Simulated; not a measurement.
**ZrS3: interstitial N**

Aim: put interstitial N into a supercell of ZrS3 (P2_1/m host), relax it, and see where its spin, its levels and any extra charge sit.

Computed with an electronic-structure code (DFT PBE, scalar-relativistic, plane waves, PAW, unless a step's input says otherwise).

## (1) The starting structure

Symmetry: P2_1/m, No. 11, monoclinic system. The conventional cell has a = 5.178 Å, b = 3.652 Å, c = 9.198 Å, α = 90.00°, β = 97.42°, γ = 90.00°. Zr (site symmetry m) has 8 S at 2.61 to 2.74 Å in its first shell of neighbours. S (site symmetry m) has 1 S at 2.06 Å and 2 Zr at 2.62 Å in its first shell of neighbours. S (site symmetry m) has 4 Zr at 2.61 to 2.74 Å in its first shell of neighbours.

As a file:

```cif
data_structure
_symmetry_space_group_name_H-M 'P2_1/m'
_symmetry_Int_Tables_number 11
_cell_length_a 5.1785
_cell_length_b 3.6516
_cell_length_c 9.1979
_cell_angle_alpha 90.000
_cell_angle_beta 97.422
_cell_angle_gamma 90.000
_cell_volume 172.47
loop_
_atom_site_label
_atom_site_type_symbol
_atom_site_symmetry_multiplicity
_atom_site_Wyckoff_symbol
_atom_site_fract_x
_atom_site_fract_y
_atom_site_fract_z
_atom_site_occupancy
Zr1 Zr 2 e 0.28476 0.75000 0.65179 1
S1 S 2 e 0.87426 0.75000 0.17591 1
S2 S 2 e 0.23786 0.25000 0.44721 1
S3 S 2 e 0.52338 0.25000 0.82381 1
```

The runs take a perfect supercell of 64 atoms; the defect goes to fractional position (0.750, 0.750, 1.000).

## (2) The perfect supercell

Input file input.yaml:

```yaml
crystal:
  lattice:
    - [-3.990267, 3.651625, -9.120816]
    - [-6.366702, 3.651625, 9.120816]
    - [10.356969, 7.303249, 0.0]
  atoms:
    - { symbol: Zr, position: [0.790417, 0.442203, 0.25869] }
    - { symbol: Zr, position: [0.290417, 0.942203, 0.25869] }
    - { symbol: Zr, position: [0.040417, 0.692203, 0.50869] }
    - { symbol: Zr, position: [0.540417, 0.192203, 0.50869] }
    - { symbol: Zr, position: [0.290417, 0.942203, 0.75869] }
    - { symbol: Zr, position: [0.790417, 0.442203, 0.75869] }
    - { symbol: Zr, position: [0.540417, 0.192203, 0.00869] }
    - { symbol: Zr, position: [0.040417, 0.692203, 0.00869] }
    - { symbol: Zr, position: [0.709583, 0.057797, 0.24131] }
    - { symbol: Zr, position: [0.209583, 0.557797, 0.24131] }
    - { symbol: Zr, position: [0.959583, 0.307797, 0.49131] }
    - { symbol: Zr, position: [0.459583, 0.807797, 0.49131] }
    - { symbol: Zr, position: [0.209583, 0.557797, 0.74131] }
    - { symbol: Zr, position: [0.709583, 0.057797, 0.74131] }
    - { symbol: Zr, position: [0.459583, 0.807797, 0.99131] }
    - { symbol: Zr, position: [0.959583, 0.307797, 0.99131] }
    - { symbol: S, position: [0.880981, 0.056887, 0.406066] }
    - { symbol: S, position: [0.380981, 0.556887, 0.406066] }
    - { symbol: S, position: [0.130981, 0.306887, 0.656066] }
    - { symbol: S, position: [0.630981, 0.806887, 0.656066] }
    - { symbol: S, position: [0.380981, 0.556887, 0.906066] }
    - { symbol: S, position: [0.880981, 0.056887, 0.906066] }
    - { symbol: S, position: [0.630981, 0.806887, 0.156066] }
    - { symbol: S, position: [0.130981, 0.306887, 0.156066] }
    - { symbol: S, position: [0.619019, 0.443113, 0.093934] }
    - { symbol: S, position: [0.119019, 0.943113, 0.093934] }
    - { symbol: S, position: [0.869019, 0.693113, 0.343934] }
    - { symbol: S, position: [0.369019, 0.193113, 0.343934] }
    - { symbol: S, position: [0.119019, 0.943113, 0.593934] }
    - { symbol: S, position: [0.619019, 0.443113, 0.593934] }
    - { symbol: S, position: [0.369019, 0.193113, 0.843934] }
    - { symbol: S, position: [0.869019, 0.693113, 0.843934] }
    - { symbol: S, position: [0.779431, 0.226637, 0.121966] }
    - { symbol: S, position: [0.279431, 0.726637, 0.121966] }
    - { symbol: S, position: [0.029431, 0.476637, 0.371966] }
    - { symbol: S, position: [0.529431, 0.976637, 0.371966] }
    - { symbol: S, position: [0.279431, 0.726637, 0.621966] }
    - { symbol: S, position: [0.779431, 0.226637, 0.621966] }
    - { symbol: S, position: [0.529431, 0.976637, 0.871966] }
    - { symbol: S, position: [0.029431, 0.476637, 0.871966] }
    - { symbol: S, position: [0.720569, 0.273363, 0.378034] }
    - { symbol: S, position: [0.220569, 0.773363, 0.378034] }
    - { symbol: S, position: [0.970569, 0.523363, 0.628034] }
    - { symbol: S, position: [0.470569, 0.023363, 0.628034] }
    - { symbol: S, position: [0.220569, 0.773363, 0.878034] }
    - { symbol: S, position: [0.720569, 0.273363, 0.878034] }
    - { symbol: S, position: [0.470569, 0.023363, 0.128034] }
    - { symbol: S, position: [0.970569, 0.523363, 0.128034] }
    - { symbol: S, position: [0.519748, 0.34356, 0.193346] }
    - { symbol: S, position: [0.019748, 0.84356, 0.193346] }
    - { symbol: S, position: [0.769748, 0.59356, 0.443346] }
    - { symbol: S, position: [0.269748, 0.09356, 0.443346] }
    - { symbol: S, position: [0.019748, 0.84356, 0.693346] }
    - { symbol: S, position: [0.519748, 0.34356, 0.693346] }
    - { symbol: S, position: [0.269748, 0.09356, 0.943346] }
    - { symbol: S, position: [0.769748, 0.59356, 0.943346] }
    - { symbol: S, position: [0.980252, 0.15644, 0.306654] }
    - { symbol: S, position: [0.480252, 0.65644, 0.306654] }
    - { symbol: S, position: [0.230252, 0.40644, 0.556654] }
    - { symbol: S, position: [0.730252, 0.90644, 0.556654] }
    - { symbol: S, position: [0.480252, 0.65644, 0.806654] }
    - { symbol: S, position: [0.980252, 0.15644, 0.806654] }
    - { symbol: S, position: [0.730252, 0.90644, 0.056654] }
    - { symbol: S, position: [0.230252, 0.40644, 0.056654] }
basis:
  ecutwfc: 420
  fft_grid_basis: typed
kpoints:
  mp_grid: { grid: [1, 1, 1] }
hamiltonian:
  xc: pbe
  pseudopotentials: { kind: paw }
scf:
  occupations: { method: gaussian, width: 0.05 }
output:
  forces: true
  stress: false
  eigenvalues: true
  bader: false
  write_density: true
  volumetric_format: npy
```

Launch:

```bash
$ dft run input.yaml --threads 8 --pin off --max-ram 16384MiB --backend cpu --events-out ev --progress --plain --runs-dir out
```

Standard output, cut to the lines that bear on the results:

```text
Warning: RAYON_NUM_THREADS=8 ignored (pool sized by the plan → 8); use --threads N
[...]
Pseudopotentials: kind: paw
Pseudopotential: Zr, paw, valence charge 12, recommended cutoff 420 eV (normal), Zr.paw
Pseudopotential: S, paw, valence charge 6, recommended cutoff 420 eV (normal), S.paw
Functional definition: PBE
[...]
Crystal: 64 atoms, lattice volume = 1379.788 Å³
Basis set: ecut = 420 eV, 27007 PW (Γ), exchange–correlation on 144×160×180 points (8 copies of the dense FFT grid, shifted against one another)
Bands: 304, of which v1, the nominal top of the filled ones, is band 240 counted from 1 (239 counted from 0)
Symmetry: 16 space group operations
[...]
SCF iter   8: F=-110318.762244 eV  HF=-110318.762244 eV  |F-HF|=1.29e-8  |Δ(HF+E_count)|=   6.74e-7  Δρ=1.32e-6  dr2=5.08e-8  ethr=2.08e-11  ⟨swp⟩=12.0  Hψ=1190  notcnv=0
[...]
SCF converged after 8 iterations
Free energy (F): -110318.762244 eV
[...]
E sigma→0 (E₀):  -110318.762244 eV
Fermi energy:    7.576351 eV
[...]
--- Forces (eV/Å), atoms counted from 1 ---
  atom   1  Zr     0.00076217     0.00045124    -0.01335771
  atom   2  Zr     0.00076217     0.00045124    -0.01335771
  atom   3  Zr     0.00076217     0.00045124    -0.01335771
  atom   4  Zr     0.00076217     0.00045124    -0.01335771
  atom   5  Zr     0.00076217     0.00045124    -0.01335771
  atom   6  Zr     0.00076217     0.00045124    -0.01335771
  atom   7  Zr     0.00076217     0.00045124    -0.01335771
  atom   8  Zr     0.00076217     0.00045124    -0.01335771
[...]
--- Band table (eV) ---
[...]
```

Run time: 5.5 s. Hardware: 8 threads of Arm Neoverse V2, shared host; peak memory 1.5 GiB.

## (3) Relaxing the defect cell

Atoms within 3.2 Å of the site are nudged at random by about 0.03 Å, and the nearest get small starting moments, so that symmetry and spin can break.

Edit input.yaml of step 2 so:

```diff
@@ -28,3 +28,3 @@
     - { symbol: S, position: [0.880981, 0.056887, 0.906066] }
-    - { symbol: S, position: [0.630981, 0.806887, 0.156066] }
+    - { symbol: S, position: [0.6346230774, 0.8084563344, 0.1564271408], spin: 0.5 }
     - { symbol: S, position: [0.130981, 0.306887, 0.156066] }
@@ -37,3 +37,3 @@
     - { symbol: S, position: [0.369019, 0.193113, 0.843934] }
-    - { symbol: S, position: [0.869019, 0.693113, 0.843934] }
+    - { symbol: S, position: [0.8782678299, 0.6930730169, 0.8485626216], spin: 0.5 }
     - { symbol: S, position: [0.779431, 0.226637, 0.121966] }
@@ -55,3 +55,3 @@
     - { symbol: S, position: [0.519748, 0.34356, 0.193346] }
-    - { symbol: S, position: [0.019748, 0.84356, 0.193346] }
+    - { symbol: S, position: [0.0205608092, 0.8431348644, 0.1922850874] }
     - { symbol: S, position: [0.769748, 0.59356, 0.443346] }
@@ -61,3 +61,3 @@
     - { symbol: S, position: [0.269748, 0.09356, 0.943346] }
-    - { symbol: S, position: [0.769748, 0.59356, 0.943346] }
+    - { symbol: S, position: [0.7694506797, 0.5892499351, 0.9485982061], spin: 0.5 }
     - { symbol: S, position: [0.980252, 0.15644, 0.306654] }
@@ -66,6 +66,9 @@
     - { symbol: S, position: [0.730252, 0.90644, 0.556654] }
-    - { symbol: S, position: [0.480252, 0.65644, 0.806654] }
+    - { symbol: S, position: [0.4852530925, 0.6569679429, 0.8075071996] }
     - { symbol: S, position: [0.980252, 0.15644, 0.806654] }
-    - { symbol: S, position: [0.730252, 0.90644, 0.056654] }
+    - { symbol: S, position: [0.7256988176, 0.9066360419, 0.0581878685], spin: 0.5 }
     - { symbol: S, position: [0.230252, 0.40644, 0.056654] }
+    - { symbol: "N", position: [0.7467297175, 0.7499279984, 0.9985073638], spin: 0.5 }
+magnetization:
+  spin_polarized: true
 basis:
@@ -83,5 +86,10 @@
   stress: false
-  eigenvalues: true
+  eigenvalues: false
   bader: false
-  write_density: true
+  write_density: false
   volumetric_format: npy
+  populations: true
+relax:
+  adjacent_minimum: "off"
+  max_steps: 30
+  f_tol: 0.05
```

Launch:

```bash
$ dft run input.yaml --threads 8 --pin off --max-ram 16384MiB --backend cpu --events-out ev --progress --plain --runs-dir out
```

Standard output:

```text
settings of this run that can trade accuracy for cost: output.eigenvalues: false. Do not mix this run's numbers with those of runs without the same settings; the input reference describes each key
Warning: RAYON_NUM_THREADS=8 ignored (pool sized by the plan → 8); use --threads N
Engine: dft, aarch64-unknown-linux-gnu
[... 3 set-up lines as earlier in the session ...]
Pseudopotential: N, paw, valence charge 5, recommended cutoff 420 eV (normal), N.paw
[... 1 set-up line as earlier in the session ...]
  parameter kappa = 0.804
  parameter beta = 0.06672455060314922
  exchange = pbe_x(kappa = kappa, mu = beta*pi^2/3)
  correlation = pbe_c(beta = beta)
Crystal: 65 atoms, lattice volume = 1379.788 Å³
Basis set: ecut = 420 eV, 27007 PW (Γ), exchange–correlation on 144×160×180 points (8 copies of the dense FFT grid, shifted against one another)
Bands: 309, of which v1, the nominal top of the filled ones, is band 243 counted from 1 (242 counted from 0)
Symmetry: 1 space group operations
Space group: P1 (ITA 1), of the structure as read, at distance tolerance 1.1e-4 Å
Magnetic group: BNS 1.1 (UNI 1), of the structure as read, at distance tolerance 1.1e-4 Å
k-points: 1
Non-local potential: Zr, projectors of the file, l = 0: 3, l = 1: 2, l = 2: 2, l = 3: 2
Non-local potential: S, projectors of the file, l = 0: 2, l = 1: 2, l = 2: 2
Non-local potential: N, projectors of the file, l = 0: 2, l = 1: 2, l = 2: 1
PAW form: soft (Blöchl's): semilocal exchange-correlation on the pseudo side does not see the compensation charge
PAW one-centre angular grid: Zr, 590 points (default); XC on 64 Gauss nodes
PAW one-centre angular grid: S, 110 points (default); XC on 64 Gauss nodes
PAW one-centre angular grid: N, 110 points (default); XC on 64 Gauss nodes
Initial density: superposition of atomic densities (chi_scale 0.1, normalization cell, long waves kept (reshape's long-wave potential 0.69 eV rms))
Starting moments: Σ|m| = 2.5 μB on 5 of 65 sites
Initial wavefunctions: pseudopotential atomic-orbital guess
Functional: x = pbe(κ = 0.804, μ = 0.2195149727645171), c = pbe(β = 0.06672455060314922)
SCF iter   1: F=—  HF=-110732.819499 eV  |F-HF|=—  |Δ(HF+E_count)|=         —  Δρ=3.58e-2 (↑3.58e-2 ↓3.20e-2)  dr2=3.68e2  dr2_m=2.03e-1  M=0.500 μB ∫|m|=1.023 μB  β_m=0.30  ethr=3.10e-3  ⟨swp⟩=6.0  Hψ=2406  notcnv=0  defer=5
Mixer restart at iter 1: flushing history
preconditioner: auto → Kerker (q_TF=auto, 2.292 Å⁻¹)  [metal: Δε(μ)=0.026 eV  Ē_g=8.108 eV  σ=0.050 eV  W_gap=0.28  n_scr=286 (ndim 8)  ℏωp=18.9 eV  f_vac=0.007  D(μ)=30.16/eV (n_scr^D=182)]
spin=Collinear: Kerker preconditioning applied to the charge; magnetization (m = ρ↑ − ρ↓) channel mixes plain (no charge-response kernel on spin).
SCF iter   2: F=—  HF=-110717.405031 eV  |F-HF|=—  |Δ(HF+E_count)|=    1.54e1  Δρ=2.06e-2 (↑2.06e-2 ↓1.96e-2)  dr2=1.53e2  dr2_m=2.29e-1  M=0.987 μB ∫|m|=1.347 μB  β_m=0.48  ethr=3.10e-3  ⟨swp⟩=4.0  Hψ=1118  notcnv=0  defer=112
preconditioner: auto → Resta (q_TF=auto, 2.292 Å⁻¹)  ε∞=6.2  [insulator: Δε(μ)=0.176 eV  Ē_g=8.320 eV  σ=0.050 eV  W_gap=0.99  n_scr=286 (ndim 8)  ℏωp=18.9 eV  f_vac=0.003  D(μ)=1.52/eV (n_scr^D=0)  ε∞_Penn≈6.2]
spin=Collinear: Resta preconditioning applied to the charge; magnetization (m = ρ↑ − ρ↓) channel mixes plain (no charge-response kernel on spin).
SCF iter   3: F=—  HF=-110697.212913 eV  |F-HF|=—  |Δ(HF+E_count)|=    2.02e1  Δρ=1.00e-2 (↑1.00e-2 ↓8.04e-3)  dr2=1.67e1  dr2_m=2.40e-1  M=1.000 μB ∫|m|=1.522 μB  β_m=0.60  ethr=3.10e-3  ⟨swp⟩=5.0  Hψ=1048  notcnv=0  defer=112
SCF iter   4: F=—  HF=-110696.393149 eV  |F-HF|=—  |Δ(HF+E_count)|=   8.20e-1  Δρ=5.29e-3 (↑5.29e-3 ↓5.15e-3)  dr2=1.64e0  dr2_m=1.13e-1  M=1.000 μB ∫|m|=1.488 μB  β_m=0.71  ethr=3.10e-3  ⟨swp⟩=3.0  Hψ=1086  notcnv=0  defer=116
[... 158 lines left out ...]
    - { symbol: S, position: [0.9698525461432081, 0.523407996375495, 0.628604182607279] }
    - { symbol: S, position: [0.46738602042932664, 0.02305563738071517, 0.6267715850745597] }
    - { symbol: S, position: [0.2231000714262224, 0.7738963490839059, 0.877804783512827] }
    - { symbol: S, position: [0.7204728764372141, 0.27332900627801454, 0.8790697519030465] }
    - { symbol: S, position: [0.4723535250508661, 0.02167190399783983, 0.1265927276844804] }
    - { symbol: S, position: [0.971048018751498, 0.5196804937277535, 0.12734005688827169] }
    - { symbol: S, position: [0.5199505688806508, 0.33902481276529256, 0.19227104771574946] }
    - { symbol: S, position: [0.0266191205510376, 0.8355772349453773, 0.19510998985172748] }
    - { symbol: S, position: [0.7685706460319901, 0.5866707539431817, 0.44051891381348035] }
    - { symbol: S, position: [0.269684035442671, 0.09085397969004123, 0.44213880994916965] }
    - { symbol: S, position: [0.015190868300487492, 0.8392871206768384, 0.6897489963033872] }
    - { symbol: S, position: [0.5207732262690594, 0.3417620915889259, 0.6956205599282024] }
    - { symbol: S, position: [0.26828254595920686, 0.09013249589654465, 0.9434912954807966] }
    - { symbol: S, position: [0.7743027596366263, 0.5920522385779767, 0.9454104381495004] }
    - { symbol: S, position: [0.9810066695060313, 0.1583324719537338, 0.3083383645851346] }
    - { symbol: S, position: [0.48212492138130547, 0.6514686228880155, 0.3094925256186798] }
    - { symbol: S, position: [0.2294977871132628, 0.4052006038607934, 0.5555592803933794] }
    - { symbol: S, position: [0.7293490669912491, 0.9058506139757407, 0.5559073058336714] }
    - { symbol: S, position: [0.47621376947316696, 0.649555942804907, 0.7956907414308311] }
    - { symbol: S, position: [0.9799214850432291, 0.15730229561907066, 0.8058063928595914] }
    - { symbol: S, position: [0.7773795153246369, 0.8855825040385072, 0.09114498741195502] }
    - { symbol: S, position: [0.23071678014260466, 0.4048560095521939, 0.05544333486436813] }
    - { symbol: N, position: [0.6892214499900253, 0.8943364440878567, 0.9882184018496124] }
--- Löwdin populations: 65 sites ---
  site symbol       q [e]    m [muB]
     0     Zr     11.2829     0.0005
     1     Zr     11.2859     0.0070
     2     Zr     11.2810    -0.0000
     3     Zr     11.2866     0.0037
     4     Zr     11.2849     0.0028
     5     Zr     11.2808     0.0044
     6     Zr     11.2815     0.0010
     7     Zr     11.2855     0.0005
     8     Zr     11.2878     0.1074
     9     Zr     11.2769     0.0009
    10     Zr     11.2954     0.0275
    11     Zr     11.2830     0.0006
    12     Zr     11.2901     0.0181
    13     Zr     11.2841     0.0011
    14     Zr     11.1885     0.0687
    15     Zr     11.2802     0.0036
    16      S      6.0618     0.0003
    17      S      6.0754    -0.0005
    18      S      6.0652     0.0013
    19      S      6.0576    -0.0000
    20      S      6.0709     0.0146
    21      S      6.0291    -0.0005
    22      S      6.1774    -0.0001
    23      S      6.0734    -0.0001
    24      S      6.0644     0.0005
    25      S      6.0800     0.0007
    26      S      6.0692    -0.0003
    27      S      6.0665    -0.0002
    28      S      6.0657    -0.0003
    29      S      6.0671     0.0001
    30      S      6.0728     0.0009
    31      S      6.0669    -0.0004
    32      S      6.3798     0.0026
    33      S      6.3878     0.0025
    34      S      6.3660     0.0007
    35      S      6.3543    -0.0007
    36      S      6.3629    -0.0003
    37      S      6.3625     0.0001
    38      S      6.3112     0.0048
    39      S      6.3639     0.0011
    40      S      6.3433     0.0045
    41      S      6.3679     0.0002
    42      S      6.3624    -0.0004
    43      S      6.3690     0.0003
    44      S      6.3671     0.0021
    45      S      6.3681     0.0012
    46      S      6.3699     0.0200
    47      S      6.3724     0.0003
    48      S      6.0757     0.0003
    49      S      6.0654     0.0097
    50      S      6.0676     0.0011
    51      S      6.0758     0.0017
    52      S      6.0774     0.0017
    53      S      6.0694    -0.0001
    54      S      6.0715     0.0007
    55      S      6.0860     0.0042
    56      S      6.0604     0.0185
    57      S      6.0811     0.0002
    58      S      6.0716    -0.0006
    59      S      6.0761     0.0000
    60      S      6.0499     0.0154
    61      S      6.1046    -0.0019
    62      S      5.3329     0.2051
    63      S      6.0724    -0.0000
    64      N      5.6130     0.4120
  spilling = 0.007263 (of n_electrons = 485.000000)
settings of this run that can trade accuracy for cost: output.eigenvalues: false. Do not mix this run's numbers with those of runs without the same settings; the input reference describes each key
```

Wall time 4.2 min (8 threads of Arm Neoverse V2, shared host); peak memory 2.5 GiB.

| step | energy from step 1 (eV) | largest force component (eV/Å) |
| --- | --- | --- |
| 1 | 0.000 | 1.274 |
| 2 | -0.139 | 0.503 |
| 3 | -0.340 | 0.392 |
| 4 | -0.403 | 0.776 |
| 5 | -0.650 | 1.681 |
| 6 | -1.005 | 2.411 |
| 7 | -1.494 | 2.180 |
| 8 | -1.818 | 1.766 |
| 9 | -1.988 | 0.821 |
| 10 | -1.827 | 1.599 |
| 11 | -2.093 | 0.709 |
| 12 | -2.192 | 0.369 |
| 13 | -2.266 | 0.156 |
| 14 | -2.320 | 0.239 |
| 15 | -2.385 | 0.798 |
| 16 | -2.568 | 1.288 |
| 17 | -2.919 | 1.359 |
| 18 | -3.231 | 0.957 |
| 19 | -3.365 | 0.613 |
| 20 | -3.418 | 0.466 |
| 21 | -3.445 | 0.127 |
| 22 | -3.448 | 0.045 |

(Continued in part 2 of 3.)
